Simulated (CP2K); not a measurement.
# SeO2 (selenium dioxide) at PBE/TZV2P-MOLOPT-PBE-GTH (core potential)

Aim: the vertical singlet–triplet gap of SeO2 (selenium dioxide) at PBE/TZV2P-MOLOPT-PBE-GTH (core potential), from 2 runs. 

Program for the calculation: CP2K 2026.2.

1 further run of the same task is left out (set aside as unsound or not needed).

**Experimental background.**

From NIST CCCBDB, for the gas: dipole moment 2.62 D.

How close the calculation comes is told below.

### Step 1. Starting point

The species is SeO2 (3 atoms), meant as a singlet with charge 0. As SMILES, `O=[Se]=O`. The coordinates come from a PBE0-D4/def2-TZVP relaxation.

Bond lengths: O1–Se2 1.599 Å, Se2–O3 1.599 Å. Angles: O1–Se2–O3 113.8°.

### Step 2. A single-point energy at PBE/TZV2P-MOLOPT-PBE-GTH (core potential)

Input file run.inp:

```
&GLOBAL
  PROJECT run
  RUN_TYPE ENERGY
  PRINT_LEVEL MEDIUM
&END

&FORCE_EVAL
  METHOD QUICKSTEP
  &DFT
    BASIS_SET_FILE_NAME BASIS_MOLOPT_UZH
    POTENTIAL_FILE_NAME POTENTIAL_UZH
    CHARGE 0
    MULTIPLICITY 1
    &QS
      METHOD GPW
      EPS_DEFAULT 1.0E-10
    &END
    &MGRID
      CUTOFF 400
      REL_CUTOFF 50
      NGRIDS 4
    &END
    &POISSON
      PERIODIC NONE
      POISSON_SOLVER MULTIPOLE
    &END
    &SCF
      SCF_GUESS ATOMIC
      EPS_SCF 1.0E-06
      MAX_SCF 80
      ADDED_MOS 3
      &DIAGONALIZATION
        ALGORITHM STANDARD
      &END
      &MIXING
        METHOD BROYDEN_MIXING
        ALPHA 0.2
        NBUFFER 8
      &END
    &END
    &XC
      &XC_FUNCTIONAL PBE
      &END
    &END
    &PRINT
      &MOMENTS
        PERIODIC F
        REFERENCE COM
        MAX_MOMENT 1
      &END
      &MO ON
        ENERGIES T
        OCCUPATION_NUMBERS T
        NDIGITS 6
        &EACH
          QS_SCF 0
        &END
        ADD_LAST NUMERIC
      &END
      &HIRSHFELD OFF
      &END
    &END
  &END
  &SUBSYS
    &CELL
      ABC [angstrom] 8 9.7 7.4
      PERIODIC NONE
    &END
    &COORD
      UNIT bohr
      O      0.8503768    -2.4403167     0.1792216
      Se    -0.9748719    -0.1279345    -0.4937287
      O      0.1244952     2.5682701     0.3145260
    &END
    &TOPOLOGY
      &CENTER_COORDINATES
      &END
    &END
    &KIND O
      BASIS_SET TZV2P-MOLOPT-PBE-GTH-q6
      POTENTIAL GTH-PBE-q6
    &END
    &KIND Se
      BASIS_SET TZV2P-MOLOPT-PBE-GTH-q6
      POTENTIAL GTH-PBE-q6
    &END
  &END
&END
```

Started as:

```console
OMP_NUM_THREADS=1 cp2k.psmp -i run.inp -o run.out
```

Output:

```text
CP2K| version string:                                       CP2K version 2026.2
[...]
 GLOBAL| Method name                                                        CP2K
[...]
 GLOBAL| Run type                                                         ENERGY
[...]
 DFT| Spin restricted Kohn-Sham (RKS) calculation                            RKS
 DFT| Multiplicity                                                             1
[...]
 DFT| Charge                                                                   0
[...]
 FUNCTIONAL| PBE:
 QS| Method:                                                                 GPW
[...]
 QS| Density cutoff [a.u.]:                                                200.0
[...]
 QS| Relative density cutoff [a.u.]:                                        25.0
[...]
                             - Atoms:                                          3
[...]
                             - Spherical basis functions:                     87
[...]
 Number of electrons:                                                         18
[...]
     1 NoMix/Diag. 0.20E+00    0.6     0.99868336       -41.4239453733 -4.14E+01
[...]
    21 Broy./Diag. 0.20E+00    0.7     0.00000085       -41.3952729530 -3.52E-06
  *** SCF run converged in    21 steps ***
[...]
  Overlap energy of the core charge distribution:               0.00000222323168
  Self energy of the core charge distribution:               -102.97874715649588
  Core Hamiltonian energy:                                     28.00099212761080
  Hartree energy:                                              42.56687044516306
  Exchange-correlation energy:                                 -8.98439059254929
  Total energy:                                               -41.39527295303962
[...]
                     Mulliken Population Analysis
 #  Atom  Element  Kind  Atomic population                           Net charge
       1     O        1          6.424749                             -0.424749
       2     Se       2          5.150117                              0.849883
       3     O        1          6.425134                             -0.425134
 # Total charge                             18.000000                  0.000000
[...]
  Dipole moment [Debye]
    X= -0.2355448E+01 Y= -0.3129788E+00 Z= -0.1203361E+01  Total=      2.6634884
 ENERGY| Total FORCE_EVAL ( QS ) energy [hartree]            -41.395272953039623
[...]
```

It took 14 s on 1 thread of Arm Neoverse V2, shared host; peak memory 0.85 GiB.

### Step 3. The triplet at the same level

Input file qs.inp:

```
&GLOBAL
    PROJECT qs
    RUN_TYPE ENERGY
    PRINT_LEVEL MEDIUM
&END GLOBAL

&FORCE_EVAL
    METHOD QUICKSTEP
    &DFT
        BASIS_SET_FILE_NAME BASIS_MOLOPT_UZH
        POTENTIAL_FILE_NAME POTENTIAL_UZH
        MULTIPLICITY 3
        UKS T
        &QS
            METHOD GPW
            EPS_DEFAULT 1.0E-10
        &END QS
        &MGRID
            CUTOFF 400
            REL_CUTOFF 50
            NGRIDS 4
        &END MGRID
        &POISSON
            PERIODIC NONE
            POISSON_SOLVER MULTIPOLE
        &END POISSON
        &SCF
            SCF_GUESS ATOMIC
            EPS_SCF 1.0E-06
            MAX_SCF 40
            &OT
                MINIMIZER DIIS
                PRECONDITIONER FULL_SINGLE_INVERSE
            &END OT
            &OUTER_SCF
                EPS_SCF 1.0E-06
                MAX_SCF 10
            &END OUTER_SCF
        &END SCF
        &XC
            &XC_FUNCTIONAL PBE
            &END XC_FUNCTIONAL
        &END XC
        &PRINT
            &MOMENTS
                PERIODIC F
                REFERENCE COM
                MAX_MOMENT 1
            &END MOMENTS
            &MO_CUBES
                NLUMO 1
                NHOMO -1
                WRITE_CUBE F
            &END MO_CUBES
            &HIRSHFELD OFF
            &END HIRSHFELD
        &END PRINT
    &END DFT
    &SUBSYS
        &CELL
            ABC 8 9.7 7.4
            PERIODIC NONE
        &END CELL
        &COORD
            O      0.450000    -1.291360     0.094840
            Se    -0.515880    -0.067700    -0.261270
            O      0.065880     1.359070     0.166440
        &END COORD
        &TOPOLOGY
            &CENTER_COORDINATES
            &END CENTER_COORDINATES
        &END TOPOLOGY
        &KIND O
            BASIS_SET TZV2P-MOLOPT-PBE-GTH-q6
            POTENTIAL GTH-PBE-q6
        &END KIND
        &KIND Se
            BASIS_SET TZV2P-MOLOPT-PBE-GTH-q6
            POTENTIAL GTH-PBE-q6
        &END KIND
    &END SUBSYS
&END FORCE_EVAL
```

Started as:

```console
OMP_NUM_THREADS=1 cp2k.psmp -i qs.inp -o qs.out
```

Output:

```text
CP2K| version string:                                       CP2K version 2026.2
[...]
 GLOBAL| Method name                                                        CP2K
[...]
 GLOBAL| Run type                                                         ENERGY
[...]
 DFT| Spin unrestricted (spin-polarized) Kohn-Sham calculation               UKS
 DFT| Multiplicity                                                             3
[...]
 DFT| Charge                                                                   0
[...]
 FUNCTIONAL| PBE:
 QS| Method:                                                                 GPW
[...]
 QS| Density cutoff [a.u.]:                                                200.0
[...]
 QS| Relative density cutoff [a.u.]:                                        25.0
[...]
                             - Atoms:                                          3
[...]
                             - Spherical basis functions:                     87
[...]
 Number of electrons:                                                         10
[...]
     1 OT DIIS     0.80E-01    0.9     0.07515163       -40.0080097886 -4.00E+01
[...]
    14 OT DIIS     0.80E-01    1.0     0.00000098       -41.3072693357 -1.03E-09
  *** SCF run converged in    14 steps ***
[...]
  Overlap energy of the core charge distribution:               0.00000222323133
  Self energy of the core charge distribution:               -102.97874715649588
  Core Hamiltonian energy:                                     28.15991174378590
  Hartree energy:                                              42.52006581344740
  Exchange-correlation energy:                                 -9.00850195963312
  Total energy:                                               -41.30726933566438
[...]
                     Mulliken Population Analysis
 #  Atom  Element  Kind  Atomic population (alpha,beta) Net charge  Spin moment
       1     O        1         3.498284     2.877190    -0.375474     0.621094
       2     Se       2         3.003366     2.245191     0.751443     0.758175
       3     O        1         3.498350     2.877619    -0.375969     0.620731
 # Total charge and spin       10.000000     8.000000     0.000000     2.000000
[...]
  Dipole moment [Debye]
    X= -0.1585978E+01 Y= -0.2135873E+00 Z= -0.8095150E+00  Total=      1.7933938
[...]
 HOMO - LUMO gap [eV] :    0.678942
 ENERGY| Total FORCE_EVAL ( QS ) energy [hartree]            -41.307269335664380
[...]
```

It took 53 s on 1 thread of Arm Neoverse V2, shared host; peak memory 0.63 GiB.

### Step 4. What came out

Level: PBE/TZV2P-MOLOPT-PBE-GTH (core potential).

| quantity | value |
| --- | --- |
| singlet: total energy | -41.39527 Eh |
| singlet: dipole moment | 2.66 D |
| singlet: HOMO energy | -7.62 eV |
| singlet: LUMO energy | -4.83 eV |
| singlet: HOMO–LUMO gap | 2.79 eV |
| triplet: total energy | -41.30727 Eh |
| triplet: dipole moment | 1.79 D |
| triplet: HOMO energy (highest over α and β) | -5.20 eV |
| triplet: ⟨S²⟩ | 2.010 |
| vertical energy of the triplet above the singlet | 2.395 eV |

What this shows: At this shape the triplet lies 2.39 eV (55 kcal/mol) above the singlet. At PBE/TZV2P-MOLOPT-PBE-GTH: The measured dipole moment is 2.62 D (NIST CCCBDB); the computed value is 0.04 D (1.7 %) too high.
